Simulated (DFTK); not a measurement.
## InP under changes of volume

One of the cells (25.728 Å³/atom); the others are scaled copies at fixed shape and fractional positions:

```
In P
1.0
     4.16811    0.00000    0.00000
    -2.08406    3.60969    0.00000
     0.00000    0.00000    6.83999
In P
2 2
Direct
  0.33333 0.66667 0.00020
  0.66667 0.33333 0.50020
  0.33333 0.66667 0.37480
  0.66667 0.33333 0.87480
```

Measurements of this composition are mostly on another form, of space group No. 216.

```yaml
Program: DFTK 0.8.2
Functional: PBEsol
Potentials_or_basis: dojo.nc.sr.pbesol.v0_4_1.standard.upf (PBEsol)
Cutoff: 952 eV
k_mesh: 7 × 7 × 4
Occupations: fermi-dirac, width 0.05 eV
Spin: no spin polarisation
```

```tsv
volume (Å³/atom)	energy over the lowest point (meV/atom)	pressure (GPa)	gap on the mesh (eV)	largest force (eV/Å)
24.184	?	?	?	?
24.699	4.10	2.0	0.78	0.008
25.213	0.00	0.5	0.67	0.002
25.728	0.43	-0.8	0.55	0.002
26.242	4.90	-2.0	0.44	0.007
26.757	12.97	-3.0	0.34	0.011
27.272	24.25	-4.0	0.23	0.014
```

Question: What does the run at 24.184 Å³/atom give?

Answer: Energy over the lowest point 13.26 meV/atom; pressure 3.7 GPa; gap on the mesh 0.90 eV; largest force 0.013 eV/Å.

Worked out: A Birch-Murnaghan fit of order 3 (a polynomial in V^(-2/3)) to the other rows has its minimum at 25.42 Å³/atom with B0 = V·E''(V) = 67 GPa and B' = 4.8 at fixed shape and positions, which overstates the stiffness. It gives 13.31 meV/atom at 24.184 Å³/atom, against the run's 13.26, and -dE/dV = 3.7 GPa, against 3.7. A straight line through the other rows of the gap, of slope -5.55 eV per unit of ln V (its deformation potential), extrapolates to 0.90 eV, against the run's 0.90.

Energies are extrapolated to zero smearing.

Caveats: spin-orbit coupling is left out, which moves the levels of the heavy elements; an odd mesh through Γ misses points on the zone boundary, where band edges often lie (some runs).

Timing: 7 timed runs behind this (PBEsol single point; inputs of 4 atoms) took 3.3 to 5 min of wall time each (median 4.4 min), on one thread of Intel Xeon Platinum 8488C (Sapphire Rapids). Launch command: `julia --threads=1 run.jl`. The hosts were shared with other jobs, which can slow a run.
